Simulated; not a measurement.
# TaHO (triplet): wB97X-V, wB97M-V, B2PLYP, RPA-PBE over vertical spin and charge gaps and displaced geometries, def2-SVP

Aim: run TaHO (triplet) with these functionals over vertical spin and charge gaps and displaced geometries, and hold them against the top wave-function level at the same points.

Program: an electronic-structure code, Gaussian basis. Level of theory: def2-SVP, all electrons in the functionals, frozen cores in the correlation of double hybrids and RPA. These are calculated values, not measurements.

To be run: wB97X-V, wB97M-V, B2PLYP, RPA-PBE, at charge 0, triplet; charge 0, singlet; charge 0, quintet; charge 1, doublet; charge 1, quartet; displaced geometry v1; displaced geometry v2 (not every functional at every point).

19 further runs of the same task are left out: 1 for a known fault of the program, 8 that didn't finish, 10 set aside as unsound or not needed.

## (1) The geometry

The geometry is a PBE0/def2-TZVP stationary point (not a proven minimum). No spin-orbit coupling is included. Elements past krypton take def2 core potentials.

3 atoms, charge 0, spin multiplicity 3.

Atoms are counted from 1 here; the program's logs count them from 0.

Bond lengths: Ta1–O2 1.695 Å, Ta1–H3 1.777 Å. Angles: O2–Ta1–H3 103.7°.

No dispersion term is added; wB97X-V, wB97M-V hold VV10 nonlocal correlation.

The geometry shown and the zero of energy belong to the point charge 0, triplet. The yardstick, UCCSD(T), and other wave-function levels (R restricted, U unrestricted, valence and pair active spaces) come from earlier runs.

## (2) wB97X-V, charge 0, triplet

in.yaml reads:

```yaml
crystal:
  periodic: [false, false, false]
  atoms:
    - {symbol: Ta, position_ang: [0.000000, -0.016196, 0.134207]}
    - {symbol: O, position_ang: [0.000000, 0.077043, -1.558659]}
    - {symbol: H, position_ang: [0.000000, 1.684643, 0.648045]}
basis:
  gaussian: {orbitals: def2-SVP}
magnetization: {spin_polarized: true, initial_magnetization: 2}
hamiltonian: {xc: {name: wB97X-V}}
```

Command:

```console
> dft run in.yaml --threads 1 --pin off --events-out ev --progress --plain --max-ram 2393MiB
```

Output:

```text
Functional definition: wB97X-V
  name "wB97X-V"
  cite "Mardirossian & Head-Gordon, Phys. Chem. Chem. Phys. 16, 9904 (2014) doi:10.1039/C3CP54374A"
  cite "Becke, J. Chem. Phys. 107, 8554 (1997) doi:10.1063/1.475007"
  cite "Vydrov & Van Voorhis, J. Chem. Phys. 133, 244103 (2010) doi:10.1063/1.3521275"
  parameter omega = 0.3/bohr
  parameter cx = 0.167
  parameter cx1 = 0.603
  parameter cx2 = 1.194
  parameter css0 = 0.556
  parameter css1 = -0.257
  parameter cos0 = 1.219
  parameter cos1 = -1.850
  parameter b = 6.0
  parameter c = 0.01
  exchange = spin_sum(e_x_unif_sr(omega)*poly(b97_u_x, 1 - cx, cx1, cx2)) + cx*exact_x_sr(omega) + exact_x_lr(omega)
  correlation = spin_sum(e_c_pw_same_spin*poly(b97_u_same, css0, css1))
      + integral(e_c_pw_opposite_spin*poly(b97_u_opposite, cos0, cos1)) + vv10(b, c)
520 factors; their error is unknown
122 factors; integrals over basis functions are off by at most 1.7e-4 eV
mean field evaluation 1: about -3602.0010 eV, gradient 4.2e1 eV
mean field evaluation 2: about -3557.3877 eV, gradient 1.2e2 eV
mean field evaluation 4: about -3609.5196 eV, gradient 1.8e0 eV
mean field evaluation 8: about -3609.5928 eV, gradient 1.3e-1 eV
mean field evaluation 16: about -3609.6677 eV, gradient 2.9e-3 eV
mean field evaluation 32: about -3608.8578 eV, gradient 3.3e0 eV
mean field -3609.66774168 eV, -132.6528427860 hartree, gradient 3.0e-5 eV, S^2 2.006377; 3 other end points of the search recorded, 0 dependent functions left out
reference -3609.66774076 eV, -132.6528427522 hartree; 12, 10 occupied and 39, 41 virtual orbitals, 520 factors
Total energy: -3609.66774076 eV, -132.6528427522 hartree
```

Run time: 37 s. Hardware: 1 thread of AMD EPYC, shared host; peak memory 0.25 GiB.

From the report: ⟨S²⟩ of the determinant 2.006 (pure triplet: 2.00).

## (3) wB97X-V, charge 0, singlet

in.yaml: that of step 2 with these lines changed.

```diff
@@ -8,3 +8,3 @@
   gaussian: {orbitals: def2-SVP}
-magnetization: {spin_polarized: true, initial_magnetization: 2}
+magnetization: {spin_polarized: true, initial_magnetization: 0}
 hamiltonian: {xc: {name: wB97X-V}}
```

Same command.

Output, shortened:

```text
Functional definition: wB97X-V
  name "wB97X-V"
  cite "Mardirossian & Head-Gordon, Phys. Chem. Chem. Phys. 16, 9904 (2014) doi:10.1039/C3CP54374A"
  cite "Becke, J. Chem. Phys. 107, 8554 (1997) doi:10.1063/1.475007"
  cite "Vydrov & Van Voorhis, J. Chem. Phys. 133, 244103 (2010) doi:10.1063/1.3521275"
[...]
      + integral(e_c_pw_opposite_spin*poly(b97_u_opposite, cos0, cos1)) + vv10(b, c)
520 factors; their error is unknown
122 factors; integrals over basis functions are off by at most 1.7e-4 eV
[...]
mean field -3609.60108369 eV, -132.6503931501 hartree, gradient 1.6e-5 eV, S^2 0.745125; 7 other end points of the search recorded, 0 dependent functions left out
reference -3609.60108206 eV, -132.6503930904 hartree; 11, 11 occupied and 40, 40 virtual orbitals, 520 factors
Total energy: -3609.60108206 eV, -132.6503930904 hartree
```

It took 47 s on 1 thread of AMD EPYC, shared host; peak memory 0.25 GiB.

From the report: ⟨S²⟩ of the determinant 0.745 (pure singlet: 0.00). The determinant is far from a pure spin state, so its energy mixes those of several spin states (harmless only where they are near-degenerate, as at dissociation).

From charge 0, triplet: +0.067 eV.

## (4) wB97X-V, charge 1, quartet

in.yaml: that of step 3 with these lines changed.

```diff
@@ -8,3 +8,4 @@
   gaussian: {orbitals: def2-SVP}
-magnetization: {spin_polarized: true, initial_magnetization: 0}
+total_charge: 1
+magnetization: {spin_polarized: true, initial_magnetization: 3}
 hamiltonian: {xc: {name: wB97X-V}}
```

Launched as before.

Output, shortened:

```text
Functional definition: wB97X-V
  name "wB97X-V"
  cite "Mardirossian & Head-Gordon, Phys. Chem. Chem. Phys. 16, 9904 (2014) doi:10.1039/C3CP54374A"
  cite "Becke, J. Chem. Phys. 107, 8554 (1997) doi:10.1063/1.475007"
  cite "Vydrov & Van Voorhis, J. Chem. Phys. 133, 244103 (2010) doi:10.1063/1.3521275"
[...]
      + integral(e_c_pw_opposite_spin*poly(b97_u_opposite, cos0, cos1)) + vv10(b, c)
520 factors; their error is unknown
122 factors; integrals over basis functions are off by at most 1.7e-4 eV
[...]
mean field -3598.66609131 eV, -132.2485395922 hartree, gradient 5.5e-5 eV, S^2 3.760211; 4 other end points of the search recorded, 0 dependent functions left out
reference -3598.66609070 eV, -132.2485395699 hartree; 12, 9 occupied and 39, 42 virtual orbitals, 520 factors
Total energy: -3598.66609070 eV, -132.2485395699 hartree
```

Run time: 20 s. Hardware: 1 thread of AMD EPYC, shared host.

From the report: ⟨S²⟩ of the determinant 3.760 (pure quartet: 3.75).

From charge 0, triplet: +11.002 eV.

## (5) wB97M-V, charge 0, triplet

in.yaml: that of step 4 with these lines changed.

```diff
@@ -8,4 +8,4 @@
   gaussian: {orbitals: def2-SVP}
-total_charge: 1
-magnetization: {spin_polarized: true, initial_magnetization: 3}
-hamiltonian: {xc: {name: wB97X-V}}
+magnetization: {spin_polarized: true, initial_magnetization: 2}
+hamiltonian: {xc: {name: wB97M-V}}
+output: {forces: true, orbitals: {seedname: orbitals}}
```

The command is unchanged.

Output, shortened:

```text
Functional definition: wB97M-V
  name "wB97M-V"
  cite "Mardirossian & Head-Gordon, J. Chem. Phys. 144, 214110 (2016) doi:10.1063/1.4952647"
  cite "Becke, J. Chem. Phys. 107, 8554 (1997) doi:10.1063/1.475007"
  cite "Vydrov & Van Voorhis, J. Chem. Phys. 133, 244103 (2010) doi:10.1063/1.3521275"
  # Of w^i u^j: cxij and so on, Table III.
[...]
  gx(w, u) = 1 - cx + cx01*u + cx10*w
  gss(w, u) = css00 + css04*u^4 + css10*w + css20*w^2 + css43*w^4*u^3
  gos(w, u) = cos00 + cos10*w + (cos20 + cos21*u)*w^2 + (cos60 + cos61*u)*w^6
[...]
      + integral(e_c_pw_mod_opposite_spin*gos(b97_w_opposite, b97_u_opposite)) + vv10(b, c)
497 factors; integrals over basis functions are off by at most 1.1e-3 eV
122 factors; integrals over basis functions are off by at most 1.7e-4 eV
[...]
mean field -3608.39884584 eV, -132.6062117241 hartree, gradient 3.9e-5 eV, S^2 2.008693; 1 other end points of the search recorded, 0 dependent functions left out
[...]
reference -3608.39889193 eV, -132.6062134177 hartree; 12, 10 occupied and 39, 41 virtual orbitals, 497 factors
Total energy: -3608.39889193 eV, -132.6062134177 hartree
Atom 0 at     0.000000    -0.016196     0.134207 Å, force     0.000000     0.014781     0.160821 eV/Å
Atom 1 at     0.000000     0.077043    -1.558659 Å, force     0.000000    -0.013074    -0.183365 eV/Å
Atom 2 at     0.000000     1.684643     0.648045 Å, force    -0.000000    -0.001707     0.022545 eV/Å
Dipole moment:    -0.000000    -0.536062     0.783618 e Å
```

Wall time 30 s (1 thread of AMD EPYC, shared host); peak memory 0.27 GiB.

From the report: ⟨S²⟩ of the determinant 2.009 (pure triplet: 2.00).

## (6) wB97M-V, charge 0, singlet

in.yaml: that of step 5 with these lines changed.

```diff
@@ -8,4 +8,4 @@
   gaussian: {orbitals: def2-SVP}
-magnetization: {spin_polarized: true, initial_magnetization: 2}
+magnetization: {spin_polarized: true, initial_magnetization: 0}
 hamiltonian: {xc: {name: wB97M-V}}
-output: {forces: true, orbitals: {seedname: orbitals}}
+output: {orbitals: {seedname: orbitals}}
```

Same command.

Output, shortened:

```text
Functional definition: wB97M-V
  name "wB97M-V"
  cite "Mardirossian & Head-Gordon, J. Chem. Phys. 144, 214110 (2016) doi:10.1063/1.4952647"
  cite "Becke, J. Chem. Phys. 107, 8554 (1997) doi:10.1063/1.475007"
  cite "Vydrov & Van Voorhis, J. Chem. Phys. 133, 244103 (2010) doi:10.1063/1.3521275"
  # Of w^i u^j: cxij and so on, Table III.
[...]
  gx(w, u) = 1 - cx + cx01*u + cx10*w
  gss(w, u) = css00 + css04*u^4 + css10*w + css20*w^2 + css43*w^4*u^3
  gos(w, u) = cos00 + cos10*w + (cos20 + cos21*u)*w^2 + (cos60 + cos61*u)*w^6
[...]
      + integral(e_c_pw_mod_opposite_spin*gos(b97_w_opposite, b97_u_opposite)) + vv10(b, c)
505 factors; their error is unknown
122 factors; integrals over basis functions are off by at most 1.7e-4 eV
[...]
mean field -3608.30130706 eV, -132.6026272400 hartree, gradient 1.7e-5 eV, S^2 0.718363; 7 other end points of the search recorded, 0 dependent functions left out
reference -3608.30135304 eV, -132.6026289297 hartree; 11, 11 occupied and 40, 40 virtual orbitals, 505 factors
Total energy: -3608.30135304 eV, -132.6026289297 hartree
```

It took 55 s on 1 thread of AMD EPYC, shared host; peak memory 0.29 GiB.

From the report: ⟨S²⟩ of the determinant 0.718 (pure singlet: 0.00). The determinant is far from a pure spin state, so its energy mixes those of several spin states (harmless only where they are near-degenerate, as at dissociation).

From charge 0, triplet: +0.098 eV.

## (7) wB97M-V, charge 0, quintet

in.yaml: that of step 6 with these lines changed.

```diff
@@ -8,4 +8,4 @@
   gaussian: {orbitals: def2-SVP}
-magnetization: {spin_polarized: true, initial_magnetization: 0}
+magnetization: {spin_polarized: true, initial_magnetization: 4}
 hamiltonian: {xc: {name: wB97M-V}}
-output: {orbitals: {seedname: orbitals}}
+output: {forces: true, orbitals: {seedname: orbitals}}
```

Same command.

Output, shortened:

```text
Functional definition: wB97M-V
  name "wB97M-V"
  cite "Mardirossian & Head-Gordon, J. Chem. Phys. 144, 214110 (2016) doi:10.1063/1.4952647"
  cite "Becke, J. Chem. Phys. 107, 8554 (1997) doi:10.1063/1.475007"
  cite "Vydrov & Van Voorhis, J. Chem. Phys. 133, 244103 (2010) doi:10.1063/1.3521275"
  # Of w^i u^j: cxij and so on, Table III.
[...]
  gx(w, u) = 1 - cx + cx01*u + cx10*w
  gss(w, u) = css00 + css04*u^4 + css10*w + css20*w^2 + css43*w^4*u^3
  gos(w, u) = cos00 + cos10*w + (cos20 + cos21*u)*w^2 + (cos60 + cos61*u)*w^6
[...]
      + integral(e_c_pw_mod_opposite_spin*gos(b97_w_opposite, b97_u_opposite)) + vv10(b, c)
497 factors; integrals over basis functions are off by at most 1.1e-3 eV
122 factors; integrals over basis functions are off by at most 1.7e-4 eV
[...]
mean field -3603.88086826 eV, -132.4401791103 hartree, gradient 2.6e-5 eV, S^2 6.010390; 5 other end points of the search recorded, 0 dependent functions left out
[...]
reference -3603.88091061 eV, -132.4401806665 hartree; 13, 9 occupied and 38, 42 virtual orbitals, 497 factors
Total energy: -3603.88091061 eV, -132.4401806665 hartree
Atom 0 at     0.000000    -0.016196     0.134207 Å, force     0.000000    -2.263888    -0.156080 eV/Å
Atom 1 at     0.000000     0.077043    -1.558659 Å, force     0.000000    -0.371304    -1.068153 eV/Å
Atom 2 at     0.000000     1.684643     0.648045 Å, force     0.000000     2.635192     1.224233 eV/Å
Dipole moment:    -0.000000     0.506815     0.871205 e Å
```

It took 31 s on 1 thread of AMD EPYC, shared host; peak memory 0.27 GiB.

From the report: ⟨S²⟩ of the determinant 6.010 (pure quintet: 6.00).

From charge 0, triplet: +4.518 eV.

## (8) wB97M-V, charge 1, doublet

in.yaml: that of step 7 with these lines changed.

```diff
@@ -8,4 +8,5 @@
   gaussian: {orbitals: def2-SVP}
-magnetization: {spin_polarized: true, initial_magnetization: 4}
+total_charge: 1
+magnetization: {spin_polarized: true, initial_magnetization: 1}
 hamiltonian: {xc: {name: wB97M-V}}
-output: {forces: true, orbitals: {seedname: orbitals}}
+output: {orbitals: {seedname: orbitals}}
```

Launched as before.

Output, shortened:

```text
Functional definition: wB97M-V
  name "wB97M-V"
  cite "Mardirossian & Head-Gordon, J. Chem. Phys. 144, 214110 (2016) doi:10.1063/1.4952647"
  cite "Becke, J. Chem. Phys. 107, 8554 (1997) doi:10.1063/1.475007"
  cite "Vydrov & Van Voorhis, J. Chem. Phys. 133, 244103 (2010) doi:10.1063/1.3521275"
  # Of w^i u^j: cxij and so on, Table III.
[...]
  gx(w, u) = 1 - cx + cx01*u + cx10*w
  gss(w, u) = css00 + css04*u^4 + css10*w + css20*w^2 + css43*w^4*u^3
  gos(w, u) = cos00 + cos10*w + (cos20 + cos21*u)*w^2 + (cos60 + cos61*u)*w^6
[...]
      + integral(e_c_pw_mod_opposite_spin*gos(b97_w_opposite, b97_u_opposite)) + vv10(b, c)
505 factors; their error is unknown
122 factors; integrals over basis functions are off by at most 1.7e-4 eV
[...]
mean field -3600.70528046 eV, -132.3234784111 hartree, gradient 7.6e-6 eV, S^2 0.754054; 1 other end points of the search recorded, 0 dependent functions left out
reference -3600.70533439 eV, -132.3234803932 hartree; 11, 10 occupied and 40, 41 virtual orbitals, 505 factors
Total energy: -3600.70533439 eV, -132.3234803932 hartree
```

Wall time 35 s (1 thread of AMD EPYC, shared host); peak memory 0.29 GiB.

From the report: ⟨S²⟩ of the determinant 0.754 (pure doublet: 0.75).

From charge 0, triplet: +7.694 eV.

## (9) wB97M-V, charge 1, quartet

in.yaml: that of step 8 with these lines changed.

```diff
@@ -9,4 +9,4 @@
 total_charge: 1
-magnetization: {spin_polarized: true, initial_magnetization: 1}
+magnetization: {spin_polarized: true, initial_magnetization: 3}
 hamiltonian: {xc: {name: wB97M-V}}
-output: {orbitals: {seedname: orbitals}}
+output: {forces: true, orbitals: {seedname: orbitals}}
```

Same command.

Output, shortened:

```text
Functional definition: wB97M-V
  name "wB97M-V"
  cite "Mardirossian & Head-Gordon, J. Chem. Phys. 144, 214110 (2016) doi:10.1063/1.4952647"
  cite "Becke, J. Chem. Phys. 107, 8554 (1997) doi:10.1063/1.475007"
  cite "Vydrov & Van Voorhis, J. Chem. Phys. 133, 244103 (2010) doi:10.1063/1.3521275"
  # Of w^i u^j: cxij and so on, Table III.
[...]
  gx(w, u) = 1 - cx + cx01*u + cx10*w
  gss(w, u) = css00 + css04*u^4 + css10*w + css20*w^2 + css43*w^4*u^3
  gos(w, u) = cos00 + cos10*w + (cos20 + cos21*u)*w^2 + (cos60 + cos61*u)*w^6
[...]
      + integral(e_c_pw_mod_opposite_spin*gos(b97_w_opposite, b97_u_opposite)) + vv10(b, c)
497 factors; integrals over basis functions are off by at most 1.1e-3 eV
122 factors; integrals over basis functions are off by at most 1.7e-4 eV
[...]
mean field -3597.38651129 eV, -132.2015158939 hartree, gradient 6.7e-5 eV, S^2 3.764033; 2 other end points of the search recorded, 0 dependent functions left out
[...]
reference -3597.38656208 eV, -132.2015177602 hartree; 12, 9 occupied and 39, 42 virtual orbitals, 497 factors
Total energy: -3597.38656208 eV, -132.2015177602 hartree
Atom 0 at     0.000000    -0.016196     0.134207 Å, force     0.000000    -2.727810    -2.239998 eV/Å
Atom 1 at     0.000000     0.077043    -1.558659 Å, force     0.000000     0.082154     1.610797 eV/Å
Atom 2 at     0.000000     1.684643     0.648045 Å, force    -0.000000     2.645656     0.629201 eV/Å
Dipole moment:    -0.000000     0.104168     1.093400 e Å
```

It took 24 s on 1 thread of AMD EPYC, shared host; peak memory 0.27 GiB.

From the report: ⟨S²⟩ of the determinant 3.764 (pure quartet: 3.75).

From charge 0, triplet: +11.012 eV.

## (10) wB97M-V, displaced geometry v1

in.yaml reads:

```yaml
crystal:
  periodic: [false, false, false]
  atoms:
    - {symbol: Ta, position_ang: [-0.000173, -0.015111, 0.135382]}
    - {symbol: O, position_ang: [-0.001006, 0.061985, -1.568637]}
    - {symbol: H, position_ang: [0.046958, 1.728895, 0.595454]}
basis:
  gaussian: {orbitals: def2-SVP}
magnetization: {spin_polarized: true, initial_magnetization: 2}
hamiltonian: {xc: {name: wB97M-V}}
output: {forces: true, orbitals: {seedname: orbitals}}
```

Launched as before.

Output, shortened:

```text
Functional definition: wB97M-V
  name "wB97M-V"
  cite "Mardirossian & Head-Gordon, J. Chem. Phys. 144, 214110 (2016) doi:10.1063/1.4952647"
  cite "Becke, J. Chem. Phys. 107, 8554 (1997) doi:10.1063/1.475007"
  cite "Vydrov & Van Voorhis, J. Chem. Phys. 133, 244103 (2010) doi:10.1063/1.3521275"
  # Of w^i u^j: cxij and so on, Table III.
[...]
  gx(w, u) = 1 - cx + cx01*u + cx10*w
  gss(w, u) = css00 + css04*u^4 + css10*w + css20*w^2 + css43*w^4*u^3
  gos(w, u) = cos00 + cos10*w + (cos20 + cos21*u)*w^2 + (cos60 + cos61*u)*w^6
[...]
      + integral(e_c_pw_mod_opposite_spin*gos(b97_w_opposite, b97_u_opposite)) + vv10(b, c)
496 factors; integrals over basis functions are off by at most 1.1e-3 eV
122 factors; integrals over basis functions are off by at most 1.7e-4 eV
[...]
mean field -3608.38991016 eV, -132.6058833438 hartree, gradient 3.1e-5 eV, S^2 2.009207; 3 other end points of the search recorded, 0 dependent functions left out
[...]
reference -3608.38995627 eV, -132.6058850383 hartree; 12, 10 occupied and 39, 41 virtual orbitals, 496 factors
Total energy: -3608.38995627 eV, -132.6058850383 hartree
Atom 0 at    -0.000173    -0.015111     0.135382 Å, force     0.011984     0.479618    -0.451222 eV/Å
Atom 1 at    -0.001006     0.061985    -1.568637 Å, force    -0.002311    -0.115838     0.454082 eV/Å
Atom 2 at     0.046958     1.728895     0.595454 Å, force    -0.009674    -0.363780    -0.002859 eV/Å
Dipole moment:    -0.012948    -0.538698     0.809607 e Å
```

Wall time 24 s (1 thread of AMD EPYC, shared host); peak memory 0.27 GiB.

From the report: ⟨S²⟩ of the determinant 2.009 (pure triplet: 2.00).

From charge 0, triplet: +0.009 eV.

## (11) wB97M-V, displaced geometry v2

in.yaml reads:

```yaml
crystal:
  periodic: [false, false, false]
  atoms:
    - {symbol: Ta, position_ang: [0.013775, -0.016750, 0.133252]}
    - {symbol: O, position_ang: [-0.151099, 0.084862, -1.548020]}
    - {symbol: H, position_ang: [-0.074479, 1.660039, 0.650504]}
basis:
  gaussian: {orbitals: def2-SVP}
magnetization: {spin_polarized: true, initial_magnetization: 2}
hamiltonian: {xc: {name: wB97M-V}}
output: {forces: true, orbitals: {seedname: orbitals}}
```

Launched as before.

Output, shortened:

```text
Functional definition: wB97M-V
  name "wB97M-V"
  cite "Mardirossian & Head-Gordon, J. Chem. Phys. 144, 214110 (2016) doi:10.1063/1.4952647"
  cite "Becke, J. Chem. Phys. 107, 8554 (1997) doi:10.1063/1.475007"
  cite "Vydrov & Van Voorhis, J. Chem. Phys. 133, 244103 (2010) doi:10.1063/1.3521275"
  # Of w^i u^j: cxij and so on, Table III.
[...]
  gx(w, u) = 1 - cx + cx01*u + cx10*w
  gss(w, u) = css00 + css04*u^4 + css10*w + css20*w^2 + css43*w^4*u^3
  gos(w, u) = cos00 + cos10*w + (cos20 + cos21*u)*w^2 + (cos60 + cos61*u)*w^6
[...]
      + integral(e_c_pw_mod_opposite_spin*gos(b97_w_opposite, b97_u_opposite)) + vv10(b, c)
496 factors; integrals over basis functions are off by at most 1.3e-3 eV
122 factors; integrals over basis functions are off by at most 1.7e-4 eV
[...]
mean field -3608.39518564 eV, -132.6060772142 hartree, gradient 3.5e-5 eV, S^2 2.008555; 1 other end points of the search recorded, 0 dependent functions left out
[...]
reference -3608.39523171 eV, -132.6060789071 hartree; 12, 10 occupied and 39, 41 virtual orbitals, 496 factors
Total energy: -3608.39523171 eV, -132.6060789071 hartree
Atom 0 at     0.013775    -0.016750     0.133252 Å, force     0.045146    -0.241500     0.273716 eV/Å
Atom 1 at    -0.151099     0.084862    -1.548020 Å, force    -0.034532    -0.000106    -0.370819 eV/Å
Atom 2 at    -0.074479     1.660039     0.650504 Å, force    -0.010614     0.241607     0.097104 eV/Å
Dipole moment:     0.115372    -0.529791     0.775815 e Å
```

Run time: 25 s. Hardware: 1 thread of AMD EPYC, shared host; peak memory 0.27 GiB.

From the report: ⟨S²⟩ of the determinant 2.009 (pure triplet: 2.00).

From charge 0, triplet: +0.004 eV.

## (12) B2PLYP, charge 0, triplet

in.yaml reads:

```yaml
crystal:
  periodic: [false, false, false]
  atoms:
    - {symbol: Ta, position_ang: [0.000000, -0.016196, 0.134207]}
    - {symbol: O, position_ang: [0.000000, 0.077043, -1.558659]}
    - {symbol: H, position_ang: [0.000000, 1.684643, 0.648045]}
basis:
  gaussian: {orbitals: def2-SVP}
magnetization: {spin_polarized: true, initial_magnetization: 2}
hamiltonian: {xc: {name: B2PLYP}}
correlation: {electrons: outside_noble_gas}
```

The command is unchanged.

Output, shortened:

```text
Functional definition: B2PLYP
  name "B2PLYP"
  cite "Grimme, J. Chem. Phys. 124, 034108 (2006) doi:10.1063/1.2148954"
  cite "Becke, Phys. Rev. A 38, 3098 (1988) doi:10.1103/PhysRevA.38.3098"
  cite "Lee, Yang & Parr, Phys. Rev. B 37, 785 (1988) doi:10.1103/PhysRevB.37.785"
[...]
497 factors; integrals over basis functions are off by at most 1.1e-3 eV
[...]
mean field -3601.76001229 eV, -132.3622390909 hartree, gradient 6.3e-6 eV, S^2 2.013835; 3 other end points of the search recorded, 0 dependent functions left out
5 core orbitals not correlated: weight in the atoms' cores, before any rotation towards them, 0.970 or more for the frozen orbitals, at most 0.025 for the correlated occupied ones
reference -3601.76014234 eV, -132.3622438703 hartree; 7, 5 occupied and 39, 41 virtual orbitals, 497 factors
second order -11.59104267 eV of doubles, -0.00000000 eV of singles
Total energy: -3604.88972386 eV, -132.4772538699 hartree
```

It took 13 s on 1 thread of AMD EPYC, shared host.

From the report: ⟨S²⟩ of the determinant 2.014 (pure triplet: 2.00).

(Part 1 of 2 ends here.)
